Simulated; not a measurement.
# HfC: a listed cell, distorted in several ways, part 2 of 2

Aim: see how energy, forces, stress and gap of HfC answer to moves of single atoms, swapped elements, distortions that keep the symmetry. Nothing is relaxed unless a step says so.

DFT PBE, scalar-relativistic, plane waves, PAW.

**7. One element swapped, cell strained: Hf → Au**

input.yaml

```yaml
crystal:
  lattice:
    - [0.0, 2.1980583347, 2.1980583347]
    - [2.1980583347, 0.0, 2.1980583347]
    - [2.1980583347, 2.1980583347, 0.0]
  atoms:
    - { symbol: Au, position: [0.5, 0.5, 0.5] }
    - { symbol: C, position: [0.0, 0.0, 0.0] }
basis:
  ecutwfc: 420
kpoints:
  mp_grid: { grid: [16, 16, 16] }
hamiltonian:
  xc: pbe
scf:
  occupations: { method: gaussian, width: 0.1 }
output:
  forces: true
  stress: true
  eigenvalues: true
```

The run is started by

```console
dft run input.yaml --threads 1 --pin off --max-ram 1331MiB --backend cpu --events-out ev --progress --plain --runs-dir out
```

The program printed, cut to the lines that bear on the results:

```text
Warning: RAYON_NUM_THREADS=1 ignored (pool sized by the plan → 1); use --threads N
[...]
Pseudopotentials: kind: paw
Pseudopotential: Au, paw, valence charge 19, recommended cutoff 420 eV (normal), Au.paw
Pseudopotential: C, paw, valence charge 4, recommended cutoff 420 eV (normal), C.paw
Functional definition: PBE
[...]
Crystal: 2 atoms, lattice volume = 21.240 Å³
Basis set: ecut = 420 eV, 411 PW (Γ), exchange–correlation on 48×48×48 points (8 copies of the dense FFT grid, shifted against one another)
Bands: 16, of which v1, the nominal top of the filled ones, is band 12 counted from 1 (11 counted from 0)
Symmetry: 48 space group operations
Space group: Fm-3m (ITA 225), of the structure as read, at distance tolerance 2.8e-5 Å
k-points: 145 of 4096
[...]
SCF iter   1: F=—  HF=-13395.731896 eV  |F-HF|=—  |Δ(HF+E_count)|=         —  Δρ=4.72e-3  dr2=3.38e-3  ethr=1.77e-3  ⟨swp⟩=4.1  Hψ=10014  notcnv=0
[...]
SCF iter   6: F=-13395.731894 eV  HF=-13395.731894 eV  |F-HF|=5.18e-10  |Δ(HF+E_count)|=   2.66e-9  Δρ=3.83e-6  dr2=1.20e-9  ethr=7.91e-11  ⟨swp⟩=2.9  Hψ=7818  notcnv=0
[...]
SCF converged after 6 iterations
Free energy (F): -13395.731894 eV
[...]
E sigma→0 (E₀):  -13395.729332 eV
Entropy (-TS):   -0.005124 eV (-2.562 meV/atom)
Fermi energy:    21.254236 eV
[...]
--- Forces (eV/Å), atoms counted from 1 ---
  atom   1  Au     0.00000000    -0.00000000    -0.00000000
  atom   2  C     -0.00000000     0.00000000    -0.00000000
[...]
--- Stress (GPa, compression-positive) ---
       40.804139      -0.000000       0.000000
       -0.000000      40.804139      -0.000000
        0.000000      -0.000000      40.804139
  P = ⅓ Tr σ = 40.8041 GPa (408.041 kbar)
--- Band table (eV; the first three rows and the last of 145) ---
  k-point 0: bands = ["-85.8397", "-37.2346", "-37.2346", "-37.2346", "5.6163", "15.0533", "15.0533", "15.0533", "15.6982", "15.6982", "20.8544", "20.8544", "20.8544", "27.2047", "33.1651", "40.5541"]
[...]
```

It took 6.7 s on 1 thread of an x86-64 CPU, shared host; peak memory 0.35 GiB.

**8. Changing settings: mp_grid.grid [20, 20, 20]**

Changes to input.yaml since step 7:

```diff
@@ -11,3 +11,3 @@
 kpoints:
-  mp_grid: { grid: [16, 16, 16] }
+  mp_grid: { grid: [20, 20, 20] }
 hamiltonian:
@@ -18,3 +18,3 @@
   forces: true
+  eigenvalues: true
   stress: true
-  eigenvalues: true
```

The run is started by

```console
dft run input.yaml --threads 1 --pin off --max-ram 1331MiB --backend cpu --events-out ev --progress --plain --runs-dir out
```

The program printed, cut to the lines that bear on the results:

```text
Warning: RAYON_NUM_THREADS=1 ignored (pool sized by the plan → 1); use --threads N
[...]
[... 4 set-up lines as earlier in the session ...]
[...]
Crystal: 2 atoms, lattice volume = 21.240 Å³
Basis set: ecut = 420 eV, 411 PW (Γ), exchange–correlation on 48×48×48 points (8 copies of the dense FFT grid, shifted against one another)
Bands: 16, of which v1, the nominal top of the filled ones, is band 12 counted from 1 (11 counted from 0)
[... 2 set-up lines as earlier in the session ...]
k-points: 256 of 8000
[...]
SCF iter   1: F=—  HF=-13395.730263 eV  |F-HF|=—  |Δ(HF+E_count)|=         —  Δρ=4.73e-3  dr2=8.92e-4  ethr=1.77e-3  ⟨swp⟩=4.1  Hψ=17670  notcnv=0
[...]
SCF iter   6: F=-13395.730857 eV  HF=-13395.730857 eV  |F-HF|=4.69e-10  |Δ(HF+E_count)|=   6.81e-9  Δρ=2.37e-6  dr2=2.76e-10  ethr=1.15e-10  ⟨swp⟩=3.2  Hψ=14558  notcnv=0
[...]
SCF converged after 6 iterations
Free energy (F): -13395.730857 eV
[...]
E sigma→0 (E₀):  -13395.728025 eV
Entropy (-TS):   -0.005665 eV (-2.832 meV/atom)
Fermi energy:    21.181951 eV
[...]
--- Forces (eV/Å), atoms counted from 1 ---
  atom   1  Au     0.00000000    -0.00000000     0.00000000
  atom   2  C     -0.00000000     0.00000000    -0.00000000
[...]
--- Stress (GPa, compression-positive) ---
       42.036846      -0.000000       0.000000
       -0.000000      42.036846       0.000000
        0.000000       0.000000      42.036846
  P = ⅓ Tr σ = 42.0368 GPa (420.368 kbar)
--- Band table (eV; the first three rows and the last of 256) ---
  k-point 0: bands = ["-85.8015", "-37.1994", "-37.1994", "-37.1994", "5.6048", "15.0746", "15.0746", "15.0746", "15.7217", "15.7217", "20.8287", "20.8287", "20.8287", "27.1878", "33.1655", "40.5581"]
[...]
```

Wall time 10 s (1 thread of an x86-64 CPU, shared host); peak memory 0.38 GiB.

| run | ending | energy change | pressure (GPa) | gap (eV) | force (eV/Å) | cycles | time |
| --- | --- | --- | --- | --- | --- | --- | --- |
| step 7 | converged | 0 | 40.8 | 0.00 | 0.00 | 6 | 6.7 s |
| variant | converged | +0.5 meV/atom | 42.0 | 0.00 | 0.00 | 6 | 10 s |

Changing the k-point mesh moves the energy by +0.5 meV/atom, and the pressure goes from 40.8 to 42.0 GPa. The energy is not variational in the mesh, so the sign tells nothing. Cost: 10 s against 6.7 s.

**9. A change within the space group**

What differs from the listed cell: strain xx, yy, zz, yz, xz, xy = -1.7, -1.7, -1.7, +0.0, +0.0, +0.0 %.

input.yaml

```yaml
crystal:
  lattice:
    - [0.0, 2.286405, 2.286405]
    - [2.286405, 0.0, 2.286405]
    - [2.286405, 2.286405, 0.0]
  atoms:
    - { symbol: Hf, position: [0.5, 0.5, 0.5] }
    - { symbol: C, position: [0.0, 0.0, 0.0] }
basis:
  ecutwfc: 420
kpoints:
  mp_grid: { grid: [16, 16, 16] }
hamiltonian:
  xc: pbe
scf:
  occupations: { method: gaussian, width: 0.1 }
output:
  forces: true
  stress: true
  eigenvalues: true
```

The run is started by

```console
dft run input.yaml --threads 1 --pin off --max-ram 1331MiB --backend cpu --events-out ev --progress --plain --runs-dir out
```

The program printed, cut to the lines that bear on the results:

```text
Warning: RAYON_NUM_THREADS=1 ignored (pool sized by the plan → 1); use --threads N
[...]
[... 4 set-up lines as earlier in the session ...]
[...]
Crystal: 2 atoms, lattice volume = 23.905 Å³
Basis set: ecut = 420 eV, 459 PW (Γ), exchange–correlation on 48×48×48 points (8 copies of the dense FFT grid, shifted against one another)
Bands: 19, of which v1, the nominal top of the filled ones, is band 15 counted from 1 (14 counted from 0)
[... 1 set-up line as earlier in the session ...]
Space group: Fm-3m (ITA 225), of the structure as read, at distance tolerance 2.9e-5 Å
k-points: 145 of 4096
[...]
SCF iter   1: F=—  HF=-15974.092407 eV  |F-HF|=—  |Δ(HF+E_count)|=         —  Δρ=1.31e-3  dr2=3.83e-4  ethr=1.77e-3  ⟨swp⟩=4.8  Hψ=11297  notcnv=0
[...]
SCF iter   6: F=-15974.092263 eV  HF=-15974.092263 eV  |F-HF|=1.39e-9  |Δ(HF+E_count)|=   8.69e-9  Δρ=5.56e-6  dr2=7.20e-9  ethr=3.33e-10  ⟨swp⟩=5.6  Hψ=12144  notcnv=0
[...]
SCF converged after 6 iterations
Free energy (F): -15974.092263 eV
[...]
E sigma→0 (E₀):  -15974.091140 eV
Entropy (-TS):   -0.002246 eV (-1.123 meV/atom)
Fermi energy:    21.240380 eV
[...]
--- Forces (eV/Å), atoms counted from 1 ---
  atom   1  Hf     0.00000000    -0.00000000    -0.00000000
  atom   2  C     -0.00000000     0.00000000     0.00000000
[...]
--- Stress (GPa, compression-positive) ---
       13.222600      -0.000000       0.000000
        0.000000      13.222600       0.000000
       -0.000000      -0.000000      13.222600
  P = ⅓ Tr σ = 13.2226 GPa (132.226 kbar)
--- Band table (eV; the first three rows and the last of 145) ---
  k-point 0: bands = ["-39.6782", "-8.1201", "-8.1201", "-8.1201", "8.6628", "10.3710", "10.3732", "10.3732", "10.3732", "10.4737", "10.4737", "10.4737", "22.3316", "22.3316", "22.3316", "22.6155", "22.6155", "22.6155", "24.7574"]
[...]
```

Run time: 8.1 s. Hardware: 1 thread of an x86-64 CPU, shared host; peak memory 0.37 GiB.

**10. Variant: xc revpbe, ecutwfc left out**

Changes to input.yaml since step 9:

```diff
@@ -8,4 +8,2 @@
     - { symbol: C, position: [0.0, 0.0, 0.0] }
-basis:
-  ecutwfc: 420
 kpoints:
@@ -13,3 +11,3 @@
 hamiltonian:
-  xc: pbe
+  xc: revpbe
 scf:
@@ -18,3 +16,3 @@
   forces: true
+  eigenvalues: true
   stress: true
-  eigenvalues: true
```

The run is started by

```console
dft run input.yaml --threads 1 --pin off --max-ram 1331MiB --backend cpu --events-out ev --progress --plain --runs-dir out
```

The program printed, cut to the lines that bear on the results:

```text
Warning: RAYON_NUM_THREADS=1 ignored (pool sized by the plan → 1); use --threads N
[...]
[... 3 set-up lines as earlier in the session ...]
Functional definition: revPBE
[...]
Crystal: 2 atoms, lattice volume = 23.905 Å³
Basis set: ecut = 420 eV, 459 PW (Γ), exchange–correlation on 48×48×48 points (8 copies of the dense FFT grid, shifted against one another)
Bands: 19, of which v1, the nominal top of the filled ones, is band 15 counted from 1 (14 counted from 0)
[... 2 set-up lines as earlier in the session ...]
k-points: 145 of 4096
[...]
SCF iter   1: F=—  HF=-15983.800818 eV  |F-HF|=—  |Δ(HF+E_count)|=         —  Δρ=2.23e-3  dr2=5.01e-4  ethr=1.77e-3  ⟨swp⟩=4.8  Hψ=11301  notcnv=0
[...]
SCF iter   6: F=-15983.800800 eV  HF=-15983.800800 eV  |F-HF|=1.67e-10  |Δ(HF+E_count)|=   1.55e-7  Δρ=7.35e-6  dr2=8.39e-9  ethr=3.33e-10  ⟨swp⟩=6.0  Hψ=13143  notcnv=0
[...]
SCF converged after 6 iterations
Free energy (F): -15983.800800 eV
[...]
E sigma→0 (E₀):  -15983.799682 eV
Entropy (-TS):   -0.002235 eV (-1.117 meV/atom)
Fermi energy:    21.323700 eV
[...]
--- Forces (eV/Å), atoms counted from 1 ---
  atom   1  Hf     0.00000000    -0.00000000     0.00000000
  atom   2  C     -0.00000000     0.00000000     0.00000000
[...]
--- Stress (GPa, compression-positive) ---
       16.389789      -0.000000      -0.000000
        0.000000      16.389789      -0.000000
       -0.000000       0.000000      16.389789
  P = ⅓ Tr σ = 16.3898 GPa (163.898 kbar)
--- Band table (eV; the first three rows and the last of 145) ---
  k-point 0: bands = ["-39.6267", "-8.0614", "-8.0614", "-8.0614", "8.7060", "10.4352", "10.4373", "10.4373", "10.4373", "10.5374", "10.5374", "10.5374", "22.4131", "22.4131", "22.4131", "22.7174", "22.7174", "22.7174", "24.8465"]
[...]
```

Wall time 11 s (1 thread of an x86-64 CPU, shared host); peak memory 0.37 GiB.

| run | ending | energy change | pressure (GPa) | gap (eV) | force (eV/Å) | cycles | time |
| --- | --- | --- | --- | --- | --- | --- | --- |
| step 9 | converged | - | 13.2 | 0.00 | 0.00 | 6 | 8.1 s |
| variant | converged | not comparable | 16.4 | 0.00 | 0.00 | 6 | 11 s |

A change of functional puts the total energy on another scale; the pressure goes from 13.2 to 16.4 GPa. At this fixed cell a higher pressure means that this functional prefers a larger volume than the reference.

**11. Summary of results**

The summary covers parts 1 to 2.

| step | case | energy (meV/atom) | pressure (GPa) | largest force (eV/Å) | gap on the mesh (eV) |
| --- | --- | --- | --- | --- | --- |
| 2 | a distortion that keeps the symmetry | +0.0 | -24.7 | 0.00 | 0.00 |
| 3 | one atom moved | -120.9* | 2.2 | 1.16 | 0.00 |
| 7 | one element swapped, cell strained: Hf → Au | n/a | 40.8 | 0.00 | 0.00 |
| 9 | a change within the space group | -137.7 | 13.2 | 0.00 | 0.00 |

Energies are counted from step 2, with the smearing taken to zero; a star marks another k mesh, which can shift energies by itself, so starred rows don't rank against the others. Other atoms or functionals have another zero of energy (n/a). A gap of 0.00 means none on the mesh at this level.

In words: Among the distorted cells of the listed formula and level the largest force, 1.16 eV/Å, comes in step 3, shared by 2 atoms. The distorted cells of the listed formula and level show no gap on the mesh. Spin-orbit coupling is left out for Au, Hf.
